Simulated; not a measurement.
# NbN: a two-dimensional strain map

Aim: for NbN, strain the cell in the xy plane and along z independently.

Program: an electronic-structure code. Level of theory: DFT PBEsol, scalar-relativistic, plane waves, PAW. These are calculated values, not measurements.

## 1. The starting structure

The structure is cubic, space group Fm-3m (No. 225). Conventional cell: a = 4.389 Å, b = 4.389 Å, c = 4.389 Å, α = 90.00°, β = 90.00°, γ = 90.00°. Around Nb (site symmetry m-3m) lie 6 N at 2.19 Å. N (site symmetry m-3m) is surrounded by 6 Nb at 2.19 Å.

As a file:

```
Nb N
1.0
     0.00000    2.19450    2.19450
     2.19450    0.00000    2.19450
     2.19450    2.19450    0.00000
Nb N
1 1
Direct
  0.50000 0.50000 0.50000
  0.00000 0.00000 0.00000
```

No relaxation comes first: the listed cell is the starting point.

## 2. The reference cell

The reference gives a free energy of -4876.2559 eV, pressure -1.99 GPa, largest force 0.000 eV/Å and gap on the mesh none (metal). It was computed beforehand with the settings of the runs below.

## 3. The scan: a two-dimensional strain map

The cell is strained by p along both x and y and by q along z, with fractional coordinates fixed.

## 4. p = -0.050, q = -0.050

input.yaml

```yaml
crystal:
  lattice:
    - [0.0, 2.084775, 2.084775]
    - [2.084775, 0.0, 2.084775]
    - [2.084775, 2.084775, 0.0]
  atoms:
    - { symbol: Nb, position: [0.5, 0.5, 0.5] }
    - { symbol: "N", position: [0.0, 0.0, 0.0] }
basis:
  ecutwfc: 420
kpoints:
  mp_grid: { grid: [18, 18, 18] }
hamiltonian:
  xc: pbesol
scf:
  occupations: { method: gaussian, width: 0.15 }
output:
  forces: true
  stress: true
  eigenvalues: true
```

The program printed, shortened:

```text
Warning: RAYON_NUM_THREADS=1 ignored (pool sized by the plan → 1); use --threads N
[...]
Pseudopotentials: kind: paw
Pseudopotential: Nb, paw, valence charge 13, recommended cutoff 420 eV (normal), Nb.paw
Pseudopotential: N, paw, valence charge 5, recommended cutoff 420 eV (normal), N.paw
Functional definition: PBEsol
[...]
Crystal: 2 atoms, lattice volume = 18.122 Å³
Basis set: ecut = 420 eV, 339 PW (Γ), exchange–correlation on 40×40×40 points (8 copies of the dense FFT grid, shifted against one another)
Bands: 13, of which v1, the nominal top of the filled ones, is band 9 counted from 1 (8 counted from 0)
Symmetry: 48 space group operations
Space group: Fm-3m (ITA 225), of the structure as read, at distance tolerance 2.6e-5 Å
k-points: 195 of 5832
[...]
SCF iter   1: F=—  HF=-4875.724521 eV  |F-HF|=—  |Δ(HF+E_count)|=         —  Δρ=1.04e-2  dr2=1.64e-2  ethr=1.77e-3  ⟨swp⟩=5.0  Hψ=29661  notcnv=0  defer=14
[...]
SCF iter   6: F=-4875.719546 eV  HF=-4875.719546 eV  |F-HF|=2.18e-11  |Δ(HF+E_count)|=  2.85e-10  Δρ=6.19e-7  dr2=1.12e-11  ethr=2.54e-11  ⟨swp⟩=4.2  Hψ=12782  notcnv=0
[...]
SCF converged after 6 iterations
Free energy (F): -4875.719546 eV
[...]
E sigma→0 (E₀):  -4875.715317 eV
Entropy (-TS):   -0.008458 eV (-4.229 meV/atom)
Fermi energy:    24.266022 eV
[...]
--- Forces (eV/Å), atoms counted from 1 ---
  atom   1  Nb     0.00000000    -0.00000000     0.00000000
  atom   2  N     -0.00000000     0.00000000     0.00000000
[...]
--- Stress (GPa, compression-positive) ---
       68.000267       0.000000       0.000000
        0.000000      68.000267      -0.000000
        0.000000      -0.000000      68.000267
  P = ⅓ Tr σ = 68.0003 GPa (680.003 kbar)
--- Band table (eV; the first three rows and the last of 195) ---
  k-point 0: bands = ["-31.9557", "-7.4267", "-7.4267", "-7.4267", "5.7313", "20.4726", "20.4726", "20.4726", "21.7784", "21.7784", "21.7784", "24.1086", "24.1086", "29.0194", "33.3840", "49.9008", "49.9008"]
[...]
```

Wall time 6.4 s (1 thread of an Arm CPU, shared host); peak memory 0.33 GiB.

## 5. At p = -0.050, q = 0.000

input.yaml: that of step 4 with these lines changed.

```diff
@@ -2,4 +2,4 @@
   lattice:
-    - [0.0, 2.084775, 2.084775]
-    - [2.084775, 0.0, 2.084775]
+    - [0.0, 2.084775, 2.1945]
+    - [2.084775, 0.0, 2.1945]
     - [2.084775, 2.084775, 0.0]
```

The program printed, shortened:

```text
Warning: RAYON_NUM_THREADS=1 ignored (pool sized by the plan → 1); use --threads N
[...]
Pseudopotentials: kind: paw
Pseudopotential: Nb, paw, valence charge 13, recommended cutoff 420 eV (normal), Nb.paw
Pseudopotential: N, paw, valence charge 5, recommended cutoff 420 eV (normal), N.paw
Functional definition: PBEsol
[...]
Crystal: 2 atoms, lattice volume = 19.076 Å³
Basis set: ecut = 420 eV, 355 PW (Γ), exchange–correlation on 48×48×40 points (8 copies of the dense FFT grid, shifted against one another)
Bands: 13, of which v1, the nominal top of the filled ones, is band 9 counted from 1 (8 counted from 0)
Symmetry: 16 space group operations
Space group: I4/mmm (ITA 139), of the structure as read, at distance tolerance 2.7e-5 Å
k-points: 480 of 5832
[...]
SCF iter   1: F=—  HF=-4875.952986 eV  |F-HF|=—  |Δ(HF+E_count)|=         —  Δρ=1.12e-2  dr2=2.03e-2  ethr=1.77e-3  ⟨swp⟩=5.0  Hψ=71964  notcnv=0  defer=56
[...]
SCF iter   6: F=-4875.947272 eV  HF=-4875.947272 eV  |F-HF|=8.37e-11  |Δ(HF+E_count)|=   3.14e-9  Δρ=1.25e-6  dr2=4.77e-11  ethr=7.77e-11  ⟨swp⟩=5.0  Hψ=33332  notcnv=0
[...]
SCF converged after 6 iterations
Free energy (F): -4875.947272 eV
[...]
E sigma→0 (E₀):  -4875.943006 eV
Entropy (-TS):   -0.008533 eV (-4.266 meV/atom)
Fermi energy:    22.965484 eV
[...]
--- Forces (eV/Å), atoms counted from 1 ---
  atom   1  Nb     0.00000000     0.00000000     0.00000000
  atom   2  N     -0.00000000     0.00000000     0.00000000
[...]
--- Stress (GPa, compression-positive) ---
       56.511274       0.000000       0.000000
        0.000000      56.511274       0.000000
        0.000000      -0.000000      13.996400
  P = ⅓ Tr σ = 42.3396 GPa (423.396 kbar)
--- Band table (eV; the first three rows and the last of 480) ---
  k-point 0: bands = ["-33.2341", "-8.8054", "-8.8054", "-8.7832", "4.7313", "19.1145", "19.4396", "19.4396", "20.2166", "20.8890", "20.8890", "22.2716", "23.1634", "27.4353", "32.1866", "47.1548", "47.1548"]
[...]
```

Wall time 15 s (1 thread of an Arm CPU, shared host); peak memory 0.41 GiB.

## 6. Point p = -0.050, q = 0.050

input.yaml: that of step 5 with these lines changed.

```diff
@@ -2,4 +2,4 @@
   lattice:
-    - [0.0, 2.084775, 2.1945]
-    - [2.084775, 0.0, 2.1945]
+    - [0.0, 2.084775, 2.304225]
+    - [2.084775, 0.0, 2.304225]
     - [2.084775, 2.084775, 0.0]
```

The program printed, shortened:

```text
Warning: RAYON_NUM_THREADS=1 ignored (pool sized by the plan → 1); use --threads N
[...]
Pseudopotentials: kind: paw
Pseudopotential: Nb, paw, valence charge 13, recommended cutoff 420 eV (normal), Nb.paw
Pseudopotential: N, paw, valence charge 5, recommended cutoff 420 eV (normal), N.paw
Functional definition: PBEsol
[...]
Crystal: 2 atoms, lattice volume = 20.030 Å³
Basis set: ecut = 420 eV, 371 PW (Γ), exchange–correlation on 48×48×40 points (8 copies of the dense FFT grid, shifted against one another)
Bands: 13, of which v1, the nominal top of the filled ones, is band 9 counted from 1 (8 counted from 0)
Symmetry: 16 space group operations
Space group: I4/mmm (ITA 139), of the structure as read, at distance tolerance 2.7e-5 Å
k-points: 480 of 5832
[...]
SCF iter   1: F=—  HF=-4875.948350 eV  |F-HF|=—  |Δ(HF+E_count)|=         —  Δρ=1.16e-2  dr2=2.17e-2  ethr=1.77e-3  ⟨swp⟩=5.0  Hψ=31706  notcnv=0
[...]
SCF iter   6: F=-4875.942721 eV  HF=-4875.942721 eV  |F-HF|=7.37e-11  |Δ(HF+E_count)|=   6.53e-9  Δρ=1.50e-6  dr2=8.65e-11  ethr=1.04e-10  ⟨swp⟩=2.1  Hψ=22076  notcnv=0
[...]
SCF converged after 6 iterations
Free energy (F): -4875.942721 eV
[...]
E sigma→0 (E₀):  -4875.937702 eV
Entropy (-TS):   -0.010038 eV (-5.019 meV/atom)
Fermi energy:    21.746685 eV
[...]
--- Forces (eV/Å), atoms counted from 1 ---
  atom   1  Nb     0.00000000    -0.00000000     0.00000000
  atom   2  N     -0.00000000     0.00000000     0.00000000
[...]
--- Stress (GPa, compression-positive) ---
       45.360155       0.000000       0.000000
        0.000000      45.360155       0.000000
        0.000000       0.000000     -12.062459
  P = ⅓ Tr σ = 26.2193 GPa (262.193 kbar)
--- Band table (eV; the first three rows and the last of 480) ---
  k-point 0: bands = ["-34.4040", "-10.0477", "-10.0477", "-10.0371", "3.8211", "17.9588", "18.4498", "18.4498", "18.8195", "20.0905", "20.0905", "20.4194", "22.2565"]
[...]
```

It took 11 s on 1 thread of an Arm CPU, shared host; peak memory 0.39 GiB.

## 7. Point p = 0.000, q = -0.050

input.yaml: that of step 6 with these lines changed.

```diff
@@ -2,5 +2,5 @@
   lattice:
-    - [0.0, 2.084775, 2.304225]
-    - [2.084775, 0.0, 2.304225]
-    - [2.084775, 2.084775, 0.0]
+    - [0.0, 2.1945, 2.084775]
+    - [2.1945, 0.0, 2.084775]
+    - [2.1945, 2.1945, 0.0]
   atoms:
```

The program printed, shortened:

```text
[...]
SCF converged after 6 iterations
Free energy (F): -4876.126291 eV
[...]
E sigma→0 (E₀):  -4876.121555 eV
Entropy (-TS):   -0.009473 eV (-4.736 meV/atom)
Fermi energy:    21.723821 eV
[...]
--- Forces (eV/Å), atoms counted from 1 ---
  atom   1  Nb     0.00000000    -0.00000000     0.00000000
  atom   2  N      0.00000000     0.00000000     0.00000000
[...]
--- Stress (GPa, compression-positive) ---
        5.573383       0.000000       0.000000
        0.000000       5.573383       0.000000
        0.000000      -0.000000      45.935461
  P = ⅓ Tr σ = 19.0274 GPa (190.274 kbar)
--- Band table (eV; the first three rows and the last of 480) ---
  k-point 0: bands = ["-34.4933", "-10.1548", "-10.1167", "-10.1167", "3.8052", "18.1322", "18.1322", "18.4603", "19.3683", "19.3683", "19.9763", "21.2417", "21.6402", "25.7448", "30.9980", "44.5126", "45.8703"]
[...]
```

It took 16 s on 1 thread of an Arm CPU, shared host; peak memory 0.42 GiB.

## 8. p = 0.000, q = 0.050

input.yaml: that of step 7 with these lines changed.

```diff
@@ -2,4 +2,4 @@
   lattice:
-    - [0.0, 2.1945, 2.084775]
-    - [2.1945, 0.0, 2.084775]
+    - [0.0, 2.1945, 2.304225]
+    - [2.1945, 0.0, 2.304225]
     - [2.1945, 2.1945, 0.0]
```

The program printed, shortened:

```text
[...]
SCF converged after 6 iterations
Free energy (F): -4876.150474 eV
[...]
E sigma→0 (E₀):  -4876.145085 eV
Entropy (-TS):   -0.010779 eV (-5.389 meV/atom)
Fermi energy:    19.430859 eV
[...]
--- Forces (eV/Å), atoms counted from 1 ---
  atom   1  Nb     0.00000000     0.00000000    -0.00000000
  atom   2  N     -0.00000000    -0.00000000    -0.00000000
[...]
--- Stress (GPa, compression-positive) ---
       -8.508881       0.000000       0.000000
        0.000000      -8.508881       0.000000
        0.000000       0.000000     -26.800016
  P = ⅓ Tr σ = -14.6059 GPa (-146.059 kbar)
--- Band table (eV; the first three rows and the last of 480) ---
  k-point 0: bands = ["-36.8419", "-12.5820", "-12.5756", "-12.5756", "2.1591", "16.1257", "16.3014", "16.3014", "17.1893", "17.7222", "17.7222", "18.8275", "19.5430", "22.4612", "28.7833", "41.0103", "41.0103"]
[...]
```

Run time: 16 s. Hardware: 1 thread of an Arm CPU, shared host; peak memory 0.43 GiB.

## 9. Point p = 0.050, q = -0.050

input.yaml: that of step 8 with these lines changed.

```diff
@@ -2,5 +2,5 @@
   lattice:
-    - [0.0, 2.1945, 2.304225]
-    - [2.1945, 0.0, 2.304225]
-    - [2.1945, 2.1945, 0.0]
+    - [0.0, 2.304225, 2.084775]
+    - [2.304225, 0.0, 2.084775]
+    - [2.304225, 2.304225, 0.0]
   atoms:
```

The program printed, shortened:

```text
[...]
SCF converged after 6 iterations
Free energy (F): -4875.970702 eV
[...]
E sigma→0 (E₀):  -4875.964888 eV
Entropy (-TS):   -0.011629 eV (-5.814 meV/atom)
Fermi energy:    19.470767 eV
[...]
--- Forces (eV/Å), atoms counted from 1 ---
  atom   1  Nb     0.00000000     0.00000000    -0.00000000
  atom   2  N      0.00000000     0.00000000     0.00000000
[...]
--- Stress (GPa, compression-positive) ---
      -25.787842       0.000000       0.000000
        0.000000     -25.787842       0.000000
        0.000000      -0.000000      26.630279
  P = ⅓ Tr σ = -8.3151 GPa (-83.151 kbar)
--- Band table (eV; the first three rows and the last of 480) ---
  k-point 0: bands = ["-36.7415", "-12.5215", "-12.4725", "-12.4725", "2.1662", "16.1246", "16.1246", "16.6230", "17.3008", "17.3008", "18.3277", "18.7763", "19.0037", "23.3927", "28.9234", "40.0230", "42.3325"]
[...]
```

Run time: 16 s. Hardware: 1 thread of an Arm CPU, shared host; peak memory 0.43 GiB.

## 10. Point p = 0.050, q = 0.000

input.yaml: that of step 9 with these lines changed.

```diff
@@ -2,4 +2,4 @@
   lattice:
-    - [0.0, 2.304225, 2.084775]
-    - [2.304225, 0.0, 2.084775]
+    - [0.0, 2.304225, 2.1945]
+    - [2.304225, 0.0, 2.1945]
     - [2.304225, 2.304225, 0.0]
```

The program printed, shortened:

```text
Warning: RAYON_NUM_THREADS=1 ignored (pool sized by the plan → 1); use --threads N
[...]
Pseudopotentials: kind: paw
Pseudopotential: Nb, paw, valence charge 13, recommended cutoff 420 eV (normal), Nb.paw
Pseudopotential: N, paw, valence charge 5, recommended cutoff 420 eV (normal), N.paw
Functional definition: PBEsol
[...]
Crystal: 2 atoms, lattice volume = 23.303 Å³
Basis set: ecut = 420 eV, 459 PW (Γ), exchange–correlation on 48×48×48 points (8 copies of the dense FFT grid, shifted against one another)
Bands: 13, of which v1, the nominal top of the filled ones, is band 9 counted from 1 (8 counted from 0)
Symmetry: 16 space group operations
Space group: I4/mmm (ITA 139), of the structure as read, at distance tolerance 2.9e-5 Å
k-points: 480 of 5832
[...]
SCF iter   1: F=—  HF=-4876.010267 eV  |F-HF|=—  |Δ(HF+E_count)|=         —  Δρ=1.29e-2  dr2=4.03e-2  ethr=1.77e-3  ⟨swp⟩=5.2  Hψ=71860  notcnv=0  defer=30
[...]
SCF iter   6: F=-4876.000475 eV  HF=-4876.000475 eV  |F-HF|=2.44e-10  |Δ(HF+E_count)|=   1.23e-8  Δρ=2.10e-6  dr2=1.96e-10  ethr=3.51e-10  ⟨swp⟩=5.6  Hψ=36688  notcnv=0
[...]
SCF converged after 6 iterations
Free energy (F): -4876.000475 eV
[...]
E sigma→0 (E₀):  -4875.994423 eV
Entropy (-TS):   -0.012103 eV (-6.051 meV/atom)
Fermi energy:    18.373688 eV
[...]
--- Forces (eV/Å), atoms counted from 1 ---
  atom   1  Nb     0.00000000    -0.00000000     0.00000000
  atom   2  N     -0.00000000     0.00000000    -0.00000000
[...]
--- Stress (GPa, compression-positive) ---
      -31.918536       0.000000       0.000000
        0.000000     -31.918536       0.000000
        0.000000       0.000000     -14.248745
  P = ⅓ Tr σ = -26.0286 GPa (-260.286 kbar)
--- Band table (eV; the first three rows and the last of 480) ---
  k-point 0: bands = ["-37.9333", "-13.7049", "-13.7043", "-13.7043", "1.4270", "15.2751", "15.2751", "15.4491", "16.4491", "16.4491", "16.9279", "17.9618", "18.2352", "21.0676", "27.7574", "38.8384", "39.8677"]
[...]
```

Wall time 16 s (1 thread of an Arm CPU, shared host); peak memory 0.43 GiB.

## 11. Results of the scan

Energy above the undisturbed cell in meV/atom; points alike by symmetry are filled in, and a dash was not computed:

```
 p \ q  -0.050  -0.025  0.000  0.025  0.050
-0.050   268.2       –  154.3      –  156.6
-0.025       –       –      –      –      –
 0.000    64.8       –    0.0      –   52.7
 0.025       –       –      –      –      –
 0.050   142.6       –  127.7      –      –
```

Pressure in GPa:

```csv
p \ q,-0.050,-0.025,0.000,0.025,0.050
-0.050,68.0,–,42.3,–,26.2
-0.025,–,–,–,–,–
0.000,19.0,–,-2.0,–,-14.6
0.025,–,–,–,–,–
0.050,-8.3,–,-26.0,–,–
```

## 12. What came out

| quantity | value |
| --- | --- |
| highest point | 268.2 meV/atom at (p, q) = (-0.050, -0.050) |
| lowest point away from the origin | 52.7 meV/atom at (0.000, 0.050) |

**Reading.** No computed point lies below the origin.
